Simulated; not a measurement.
# GaHCl2 (singlet): inputs that go wrong at a displaced geometry (v2)

3 inputs are run for GaHCl2 (singlet) as typed; the log has to tell whether the result can be used and what must change.

Method: the settings change from run to run; program: unnamed code, Gaussian basis.

8 further runs of the same task are left out: 2 for a known fault of the program, 2 that didn't finish, 4 set aside as unsound or not needed.

## (1) What is computed

The geometry is a PBE0/def2-TZVP stationary point (not a proven minimum) with its atoms shifted at random (size 0.100 Å). No spin-orbit coupling is included. The filled d shell of Ga may be among the frozen orbitals whatever the setting's name suggests; the logs give the count.

4 atoms, charge 0, spin multiplicity 1.

Atoms are counted from 1 here; the program's logs count them from 0.

Bond lengths: Cl1–Ga2 2.130 Å, Ga2–Cl3 2.154 Å, Ga2–H4 1.466 Å. Angles: Cl1–Ga2–Cl3 114.1°, Cl1–Ga2–H4 121.4°, Cl3–Ga2–H4 122.8°.

Geometry (Å):

```tsv
atom	x (Å)	y (Å)	z (Å)
Cl1	0.10329	-0.57715	1.79180
Ga2	-0.06159	0.56987	0.00488
Cl3	0.01503	-0.60120	-1.80181
H4	0.09814	2.02734	0.01491
```

## (2) Input 1

in.yaml reads:

```yaml
crystal:
  periodic: [false, false, false]
  atoms:
    - {symbol: Cl, position_ang: [0.103289, -0.577154, 1.791796]}
    - {symbol: Ga, position_ang: [-0.061585, 0.569868, 0.004878]}
    - {symbol: Cl, position_ang: [0.015035, -0.601204, -1.801814]}
    - {symbol: H, position_ang: [0.098144, 2.027340, 0.014912]}
basis:
  gaussian: {orbitals: STO-3G, fitting: {mean_field: def2-universal-jkfit}}
hamiltonian: {xc: pbe0}
correlation: {active_space: {window: {electrons: 2, orbitals: 2}}}
```

Run with:

```bash
dft run in.yaml --threads 1 --pin off --events-out ev --progress --plain --max-ram 2393MiB
```

The log of the run:

```text
Error: invalid value for `correlation.active_space`: it starts from restricted Hartree–Fock orbitals; set hamiltonian.xc: hf without magnetization.spin_polarized
```

Run time: 0.03 s. Hardware: 1 thread of Intel Xeon at 2.70GHz, shared host.

Diagnosis: The run was refused. An active space is asked on a functional's orbitals. Cure: start from Hartree-Fock.

## (3) Input 2

in.yaml reads:

```yaml
crystal:
  periodic: [false, false, false]
  atoms:
    - {symbol: Cl, position_ang: [0.103289, -0.577154, 1.791796]}
    - {symbol: Ga, position_ang: [-0.061585, 0.569868, 0.004878]}
    - {symbol: Cl, position_ang: [0.015035, -0.601204, -1.801814]}
    - {symbol: H, position_ang: [0.098144, 2.027340, 0.014912]}
basis:
  gaussian: {orbitals: STO-3G}
correlation: {method: fic_mrcisd_q, electrons: valence, active_space: {window: {electrons: 2, orbitals: 2}, places: [1, 2]}}
scf: {lower_state_search: light}
```

The command is unchanged.

The log of the run:

```text
Error: invalid value for `correlation.active_space`: name one of window, places and ras
```

Run time: 0.03 s. Hardware: 1 thread of Intel Xeon at 2.70GHz, shared host.

Diagnosis: The run was refused. The active space is defined twice. To mend it, keep one definition.

## (4) Input 3

in.yaml reads:

```yaml
crystal:
  periodic: [false, false, false]
  atoms:
    - {symbol: Cl, position_ang: [-0.061585, 0.619868, 0.304878]}
    - {symbol: Ga, position_ang: [-0.061585, 0.569868, 0.004878]}
    - {symbol: Cl, position_ang: [0.015035, -0.601204, -1.801814]}
    - {symbol: H, position_ang: [0.098144, 2.027340, 0.014912]}
basis:
  gaussian: {orbitals: cc-pVDZ}
magnetization: {spin_polarized: false}
hamiltonian: {xc: hf}
output: {orbitals: {seedname: orbitals}}
```

The command is unchanged.

The log of the run:

```text
Functional definition: HF
  name "HF"
  cite "Fock, Z. Phys. 61, 126 (1930) doi:10.1007/BF01340294"
  parent pbe
  exchange = exact_x
  correlation = 0
775 factors; integrals over basis functions are off by at most 1.2e-3 eV
mean field evaluation 1: about -72965.8956 eV, gradient 1.0e2 eV
mean field evaluation 2: about -72966.4372 eV, gradient 1.0e2 eV
mean field evaluation 4: about -72976.7162 eV, gradient 8.6e0 eV
mean field evaluation 8: about -72977.0005 eV, gradient 3.3e-1 eV
mean field evaluation 16: about -72973.2217 eV, gradient 2.3e1 eV
mean field evaluation 32: about -72975.8166 eV, gradient 8.8e0 eV
mean field evaluation 64: about -72976.1310 eV, gradient 8.5e0 eV
a density is far from that of the atoms, so the factors are made again for it
910 factors; integrals over basis functions are off by at most 1.1e-4 eV
mean field -72977.00895995 eV, -2681.8556136850 hartree, gradient 1.6e-5 eV, S^2 0.000000; 0 other end points of the search recorded, 0 dependent functions left out
reference -72977.00895995 eV, -2681.8556136850 hartree; 33, 33 occupied and 35, 35 virtual orbitals, 910 factors
Total energy: -72977.00895995 eV, -2681.8556136850 hartree
```

Run time: 5.5 s. Hardware: 1 thread of Intel Xeon at 2.70GHz, shared host.

Diagnosis: The run converged, which proves nothing about the input. One atom lies on top of another. The shortest distance is 0.30 Å, against 1.47 Å in the geometry of step 1. Its energy belongs to another geometry. To mend it, restore its position.

## (5) How the runs ended

```tsv
input	level	ended	cause	time
1	CASSCF(2,2)/STO-3G	refused	an active space is asked on a functional's orbitals	0.03 s
2	MRCISD+Q(2,2)/STO-3G	refused	the active space is defined twice	0.03 s
3	HF/cc-pVDZ	converged	one atom lies on top of another	5.5 s
```

2 refused, 1 converged. The input that converges on a wrong geometry or spin is the dangerous one: no error points at it, so geometry and ⟨S²⟩ have to be checked.
